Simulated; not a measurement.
# Y: single points about a listed cell

How do energy, forces, pressure and gap of Y change under further strains and shifts, swapped elements, distortions that keep the symmetry, other functionals? Each case is one self-consistent run.

Method: DFT PBE, scalar-relativistic, plane waves, PAW.

1 further run of the same task is left out (set aside as unsound or not needed).

### Step 1. Starting point

The structure is cubic, space group Fm-3m (No. 225). The conventional cell has a = 4.970 Å, b = 4.970 Å, c = 4.970 Å, α = 90.00°, β = 90.00°, γ = 90.00°. Around Y (site symmetry m-3m) lie 12 Y at 3.51 Å.

Structure file:

```cif
data_structure
_symmetry_space_group_name_H-M 'Fm-3m'
_symmetry_Int_Tables_number 225
_cell_length_a 4.9700
_cell_length_b 4.9700
_cell_length_c 4.9700
_cell_angle_alpha 90.000
_cell_angle_beta 90.000
_cell_angle_gamma 90.000
_cell_volume 122.76
loop_
_atom_site_label
_atom_site_type_symbol
_atom_site_symmetry_multiplicity
_atom_site_Wyckoff_symbol
_atom_site_fract_x
_atom_site_fract_y
_atom_site_fract_z
_atom_site_occupancy
Y1 Y 4 a 0.00000 0.00000 0.00000 1
```

The structure comes from the Crystallography Open Database.

### Step 2. A change within a subgroup

Against the listed cell: strain xx, yy, zz, yz, xz, xy = -1.7, -5.1, -3.9, -1.4, -1.9, +2.0 %.

Contents of input.yaml:

```yaml
crystal:
  lattice:
    - [0.0023856, 2.32419565, 2.35456235]
    - [2.39437205, 0.0150591, 2.34188885]
    - [2.49138645, 2.40853655, -0.0819553]
  atoms:
    - { symbol: "Y", position: [0.0, 0.0, 0.0] }
basis:
  ecutwfc: 420
kpoints:
  mp_grid: { grid: [14, 14, 12] }
hamiltonian:
  xc: pbe
scf:
  occupations: { method: gaussian, width: 0.1 }
output:
  forces: true
  stress: true
  eigenvalues: true
  populations: true
```

Launch:

```bash
$ dft run input.yaml --threads 1 --pin off --max-ram 1331MiB --backend cpu --events-out ev --progress --plain --runs-dir out
```

What it wrote, cut to the lines that bear on the results:

```text
Warning: RAYON_NUM_THREADS=1 ignored (pool sized by the plan → 1); use --threads N
[...]
Pseudopotentials: kind: paw
Pseudopotential: Y, paw, valence charge 11, recommended cutoff 420 eV (normal), Y.paw
Functional definition: PBE
[...]
Crystal: 1 atoms, lattice volume = 27.494 Å³
Basis set: ecut = 420 eV, 541 PW (Γ), exchange–correlation on 48×48×48 points (8 copies of the dense FFT grid, shifted against one another)
Bands: 10, of which v1, the nominal top of the filled ones, is band 6 counted from 1 (5 counted from 0)
Symmetry: 2 space group operations
Space group: P-1 (ITA 2), of the structure as read, at distance tolerance 3.0e-5 Å
k-points: 1180 of 2352
[...]
SCF iter   1: F=—  HF=-3848.512557 eV  |F-HF|=—  |Δ(HF+E_count)|=         —  Δρ=1.13e-3  dr2=2.73e-4  ethr=1.77e-3  ⟨swp⟩=5.0  Hψ=66439  notcnv=0
[...]
SCF iter   6: F=-3848.512553 eV  HF=-3848.512553 eV  |F-HF|=9.25e-10  |Δ(HF+E_count)|=   3.65e-8  Δρ=2.26e-6  dr2=1.21e-9  ethr=5.17e-10  ⟨swp⟩=2.6  Hψ=42330  notcnv=0
[...]
SCF converged after 6 iterations
Free energy (F): -3848.512553 eV
[...]
E sigma→0 (E₀):  -3848.509408 eV
Entropy (-TS):   -0.006291 eV (-6.291 meV/atom)
Fermi energy:    11.529481 eV
[...]
--- Forces (eV/Å), atoms counted from 1 ---
  atom   1  Y      0.00000000     0.00000000     0.00000000
[...]
--- Stress (GPa, compression-positive) ---
        7.959680      -1.862900       1.749640
       -1.862900       9.024818       1.392839
        1.749640       1.392839       8.670777
  P = ⅓ Tr σ = 8.5518 GPa (85.518 kbar)
--- Band table (eV; the first three rows and the last of 1180) ---
  k-point 0: bands = ["-30.7249", "-10.3151", "-10.2410", "-10.2360", "6.6496", "13.0003", "13.6765", "13.7920", "15.7833", "16.2121"]
[...]
--- Löwdin populations: 1 site ---
  site symbol       q [e]
     0      Y     10.9673
  spilling = 0.002974 (of n_electrons = 11.000000)
```

Wall time 23 s (1 thread of an Arm CPU, shared host); peak memory 0.56 GiB.

By site:

```
atom  Löwdin electrons
  Y1             10.97
```

### Step 3. Another functional, on a distorted cell: r2SCAN

The change: strain xx, yy, zz, yz, xz, xy = -3.5, -3.5, -3.5, +0.0, +0.0, +0.0 %.

Contents of input.yaml:

```yaml
crystal:
  lattice:
    - [0.0, 2.39884505, 2.39884505]
    - [2.39884505, 0.0, 2.39884505]
    - [2.39884505, 2.39884505, 0.0]
  atoms:
    - { symbol: "Y", position: [0.0, 0.0, 0.0] }
basis:
  ecutwfc: 500
kpoints:
  mp_grid: { grid: [14, 14, 14] }
hamiltonian:
  xc: r2scan
scf:
  occupations: { method: gaussian, width: 0.1 }
output:
  forces: true
  stress: true
  eigenvalues: true
```

Launch:

```bash
$ dft run input.yaml --threads 1 --pin off --max-ram 1331MiB --backend cpu --events-out ev --progress --plain --runs-dir out
```

What it wrote, cut to the lines that bear on the results:

```text
Warning: RAYON_NUM_THREADS=1 ignored (pool sized by the plan → 1); use --threads N
[...]
[... 1 set-up line as earlier in the session ...]
Pseudopotential: Y, paw, valence charge 11, recommended cutoff 500 eV (meta_gga), Y.paw
Functional definition: r2SCAN
[...]
Crystal: 1 atoms, lattice volume = 27.608 Å³
Basis set: ecut = 500 eV, 725 PW (Γ), exchange–correlation on 100×100×100 points (64 copies of the dense FFT grid, shifted against one another)
Bands: 10, of which v1, the nominal top of the filled ones, is band 6 counted from 1 (5 counted from 0)
Symmetry: 48 space group operations
Space group: Fm-3m (ITA 225), of the structure as read, at distance tolerance 3.0e-5 Å
k-points: 104 of 2744
[...]
SCF iter   1: F=—  HF=-3859.483436 eV  |F-HF|=—  |Δ(HF+E_count)|=         —  Δρ=4.20e-3  dr2=2.84e-3  dr2_τ=3.03e-3  ethr=1.77e-3  ⟨swp⟩=5.0  Hψ=6062  notcnv=0
[...]
SCF iter   6: F=-3859.522731 eV  HF=-3859.522731 eV  |F-HF|=3.12e-8  |Δ(HF+E_count)|=   1.96e-7  Δρ=1.15e-5  dr2=2.31e-8  dr2_τ=4.95e-10  ethr=9.09e-10  ⟨swp⟩=5.8  Hψ=4685  notcnv=0
[...]
SCF converged after 6 iterations
Free energy (F): -3859.522731 eV
[...]
E sigma→0 (E₀):  -3859.519137 eV
Entropy (-TS):   -0.007187 eV (-7.187 meV/atom)
Fermi energy:    11.552209 eV
[...]
--- Forces (eV/Å), atoms counted from 1 ---
  atom   1  Y     -0.00000000     0.00000000     0.00000000
[...]
--- Stress (GPa, compression-positive) ---
        9.179262       0.000000      -0.000000
        0.000000       9.179262      -0.000000
       -0.000000       0.000000       9.179262
  P = ⅓ Tr σ = 9.1793 GPa (91.793 kbar)
--- Band table (eV; the first three rows and the last of 104) ---
  k-point 0: bands = ["-32.2545", "-11.1263", "-11.1263", "-11.1263", "6.3755", "13.7517", "13.7517", "13.7517", "16.3340", "16.3340"]
[...]
```

It took 5.2 s on 1 thread of an Arm CPU, shared host; peak memory 0.36 GiB.

### Step 4. A distortion that keeps the symmetry

Against the listed cell: strain xx, yy, zz, yz, xz, xy = +1.5, +1.5, +1.5, +0.0, +0.0, +0.0 %.

Contents of input.yaml:

```yaml
crystal:
  lattice:
    - [0.0, 2.5222253, 2.5222253]
    - [2.5222253, 0.0, 2.5222253]
    - [2.5222253, 2.5222253, 0.0]
  atoms:
    - { symbol: "Y", position: [0.0, 0.0, 0.0] }
basis:
  ecutwfc: 420
kpoints:
  mp_grid: { grid: [14, 14, 14] }
hamiltonian:
  xc: pbe
scf:
  occupations: { method: gaussian, width: 0.1 }
output:
  forces: true
  stress: true
  eigenvalues: true
```

Launch:

```bash
$ dft run input.yaml --threads 1 --pin off --max-ram 1331MiB --backend cpu --events-out ev --progress --plain --runs-dir out
```

What it wrote, cut to the lines that bear on the results:

```text
Warning: RAYON_NUM_THREADS=1 ignored (pool sized by the plan → 1); use --threads N
[...]
[... 3 set-up lines as earlier in the session ...]
[...]
Crystal: 1 atoms, lattice volume = 32.091 Å³
Basis set: ecut = 420 eV, 609 PW (Γ), exchange–correlation on 48×48×48 points (8 copies of the dense FFT grid, shifted against one another)
Bands: 10, of which v1, the nominal top of the filled ones, is band 6 counted from 1 (5 counted from 0)
[... 1 set-up line as earlier in the session ...]
Space group: Fm-3m (ITA 225), of the structure as read, at distance tolerance 3.2e-5 Å
k-points: 104 of 2744
[...]
SCF iter   1: F=—  HF=-3848.645341 eV  |F-HF|=—  |Δ(HF+E_count)|=         —  Δρ=1.57e-3  dr2=8.86e-4  ethr=1.77e-3  ⟨swp⟩=5.0  Hψ=5877  notcnv=0
[...]
SCF iter   6: F=-3848.645273 eV  HF=-3848.645273 eV  |F-HF|=6.83e-9  |Δ(HF+E_count)|=   2.27e-8  Δρ=7.83e-6  dr2=1.27e-8  ethr=9.09e-10  ⟨swp⟩=4.6  Hψ=3270  notcnv=0
[...]
SCF converged after 6 iterations
Free energy (F): -3848.645273 eV
[...]
E sigma→0 (E₀):  -3848.641005 eV
Entropy (-TS):   -0.008535 eV (-8.535 meV/atom)
Fermi energy:    9.662514 eV
[...]
--- Forces (eV/Å), atoms counted from 1 ---
  atom   1  Y     -0.00000000    -0.00000000    -0.00000000
[...]
--- Stress (GPa, compression-positive) ---
        0.445954       0.000000      -0.000000
       -0.000000       0.445954      -0.000000
        0.000000       0.000000       0.445954
  P = ⅓ Tr σ = 0.4460 GPa (4.460 kbar)
--- Band table (eV; the first three rows and the last of 104) ---
  k-point 0: bands = ["-32.9573", "-12.6582", "-12.6582", "-12.6582", "4.9164", "11.4555", "11.4555", "11.4555", "13.4983", "13.4983"]
[...]
```

Run time: 2 s. Hardware: 1 thread of an Arm CPU, shared host; peak memory 0.29 GiB.

### Step 5. A change within a subgroup

The change: strain xx, yy, zz, yz, xz, xy = +1.9, +1.8, +1.2, +0.1, -1.0, +0.6 %.

Contents of input.yaml:

```yaml
crystal:
  lattice:
    - [-0.0087969, 2.53164345, 2.51847295]
    - [2.50694255, 0.0190351, 2.49064095]
    - [2.54784565, 2.54471455, -0.021868]
  atoms:
    - { symbol: "Y", position: [0.0, 0.0, 0.0] }
basis:
  ecutwfc: 420
kpoints:
  mp_grid: { grid: [12, 12, 12] }
hamiltonian:
  xc: pbe
scf:
  occupations: { method: gaussian, width: 0.1 }
output:
  forces: true
  stress: true
  eigenvalues: true
```

Launch:

```bash
$ dft run input.yaml --threads 1 --pin off --max-ram 1331MiB --backend cpu --events-out ev --progress --plain --runs-dir out
```

What it wrote, cut to the lines that bear on the results:

```text
Warning: RAYON_NUM_THREADS=1 ignored (pool sized by the plan → 1); use --threads N
[...]
[... 3 set-up lines as earlier in the session ...]
[...]
Crystal: 1 atoms, lattice volume = 32.204 Å³
Basis set: ecut = 420 eV, 615 PW (Γ), exchange–correlation on 48×48×50 points (8 copies of the dense FFT grid, shifted against one another)
Bands: 10, of which v1, the nominal top of the filled ones, is band 6 counted from 1 (5 counted from 0)
[... 1 set-up line as earlier in the session ...]
Space group: P-1 (ITA 2), of the structure as read, at distance tolerance 3.2e-5 Å
k-points: 868 of 1728
[...]
SCF iter   1: F=—  HF=-3848.642871 eV  |F-HF|=—  |Δ(HF+E_count)|=         —  Δρ=1.71e-3  dr2=1.09e-3  ethr=1.77e-3  ⟨swp⟩=5.0  Hψ=48754  notcnv=0
[...]
SCF iter   6: F=-3848.642762 eV  HF=-3848.642762 eV  |F-HF|=1.57e-8  |Δ(HF+E_count)|=   1.03e-7  Δρ=1.07e-5  dr2=2.59e-8  ethr=9.09e-10  ⟨swp⟩=5.2  Hψ=39463  notcnv=0
[...]
SCF converged after 6 iterations
Free energy (F): -3848.642762 eV
[...]
E sigma→0 (E₀):  -3848.638429 eV
Entropy (-TS):   -0.008667 eV (-8.667 meV/atom)
Fermi energy:    9.606724 eV
[...]
--- Forces (eV/Å), atoms counted from 1 ---
  atom   1  Y      0.00000000     0.00000000     0.00000000
[...]
--- Stress (GPa, compression-positive) ---
        0.235535      -0.403026       0.632303
       -0.403026       0.259340      -0.074179
        0.632303      -0.074179       0.407279
  P = ⅓ Tr σ = 0.3007 GPa (3.007 kbar)
--- Band table (eV; the first three rows and the last of 868) ---
  k-point 0: bands = ["-33.0052", "-12.7182", "-12.7093", "-12.6980", "4.8814", "11.2822", "11.3946", "11.5539", "13.4162", "13.4851"]
[...]
```

Run time: 14 s. Hardware: 1 thread of an Arm CPU, shared host; peak memory 0.53 GiB.

### Step 6. Substitution of an element, cell strained: Y → Sc, first probe

Against the listed cell: Sc takes all sites of Y, and lengths are scaled by 0.937 as a first guess of the size; strain xx, yy, zz, yz, xz, xy = -2.9, -2.9, -2.9, +0.0, +0.0, +0.0 %.

Contents of input.yaml:

```yaml
crystal:
  lattice:
    - [0.0, 2.2609814353, 2.2609814353]
    - [2.2609814353, 0.0, 2.2609814353]
    - [2.2609814353, 2.2609814353, 0.0]
  atoms:
    - { symbol: Sc, position: [0.0, 0.0, 0.0] }
basis:
  ecutwfc: 420
kpoints:
  mp_grid: { grid: [8, 8, 8] }
hamiltonian:
  xc: pbe
scf:
  occupations: { method: gaussian, width: 0.1 }
output:
  forces: true
  stress: true
  eigenvalues: true
```

Launch:

```bash
$ dft run input.yaml --threads 1 --pin off --max-ram 1331MiB --backend cpu --events-out ev --progress --plain --runs-dir out
```

What it wrote, cut to the lines that bear on the results:

```text
Warning: RAYON_NUM_THREADS=1 ignored (pool sized by the plan → 1); use --threads N
[...]
[... 1 set-up line as earlier in the session ...]
Pseudopotential: Sc, paw, valence charge 11, recommended cutoff 420 eV (normal), Sc.paw
[... 1 set-up line as earlier in the session ...]
[...]
Crystal: 1 atoms, lattice volume = 23.116 Å³
Basis set: ecut = 420 eV, 459 PW (Γ), exchange–correlation on 48×48×48 points (8 copies of the dense FFT grid, shifted against one another)
Bands: 10, of which v1, the nominal top of the filled ones, is band 6 counted from 1 (5 counted from 0)
[... 1 set-up line as earlier in the session ...]
Space group: Fm-3m (ITA 225), of the structure as read, at distance tolerance 2.8e-5 Å
k-points: 29 of 512
[...]
SCF iter   1: F=—  HF=-2135.747380 eV  |F-HF|=—  |Δ(HF+E_count)|=         —  Δρ=1.11e-3  dr2=2.57e-4  ethr=1.77e-3  ⟨swp⟩=4.2  Hψ=1483  notcnv=0
[...]
SCF iter   6: F=-2135.747081 eV  HF=-2135.747081 eV  |F-HF|=1.85e-9  |Δ(HF+E_count)|=   2.19e-9  Δρ=3.12e-6  dr2=2.82e-9  ethr=1.59e-10  ⟨swp⟩=2.4  Hψ=897  notcnv=0
[...]
SCF converged after 6 iterations
Free energy (F): -2135.747081 eV
[...]
E sigma→0 (E₀):  -2135.741379 eV
Entropy (-TS):   -0.011403 eV (-11.403 meV/atom)
Fermi energy:    10.098259 eV
[...]
--- Forces (eV/Å), atoms counted from 1 ---
  atom   1  Sc    -0.00000000     0.00000000    -0.00000000
[...]
--- Stress (GPa, compression-positive) ---
        3.486243      -0.000000       0.000000
       -0.000000       3.486243      -0.000000
       -0.000000       0.000000       3.486243
  P = ⅓ Tr σ = 3.4862 GPa (34.862 kbar)
--- Band table (eV; the first three rows and the last of 29) ---
  k-point 0: bands = ["-39.1755", "-17.5495", "-17.5495", "-17.5495", "4.7726", "11.7531", "11.7531", "11.7531", "13.2550", "13.2550"]
[...]
```

Wall time 0.84 s (1 thread of an Arm CPU, shared host); peak memory 0.25 GiB.

(Part 1 of 2 ends here.)
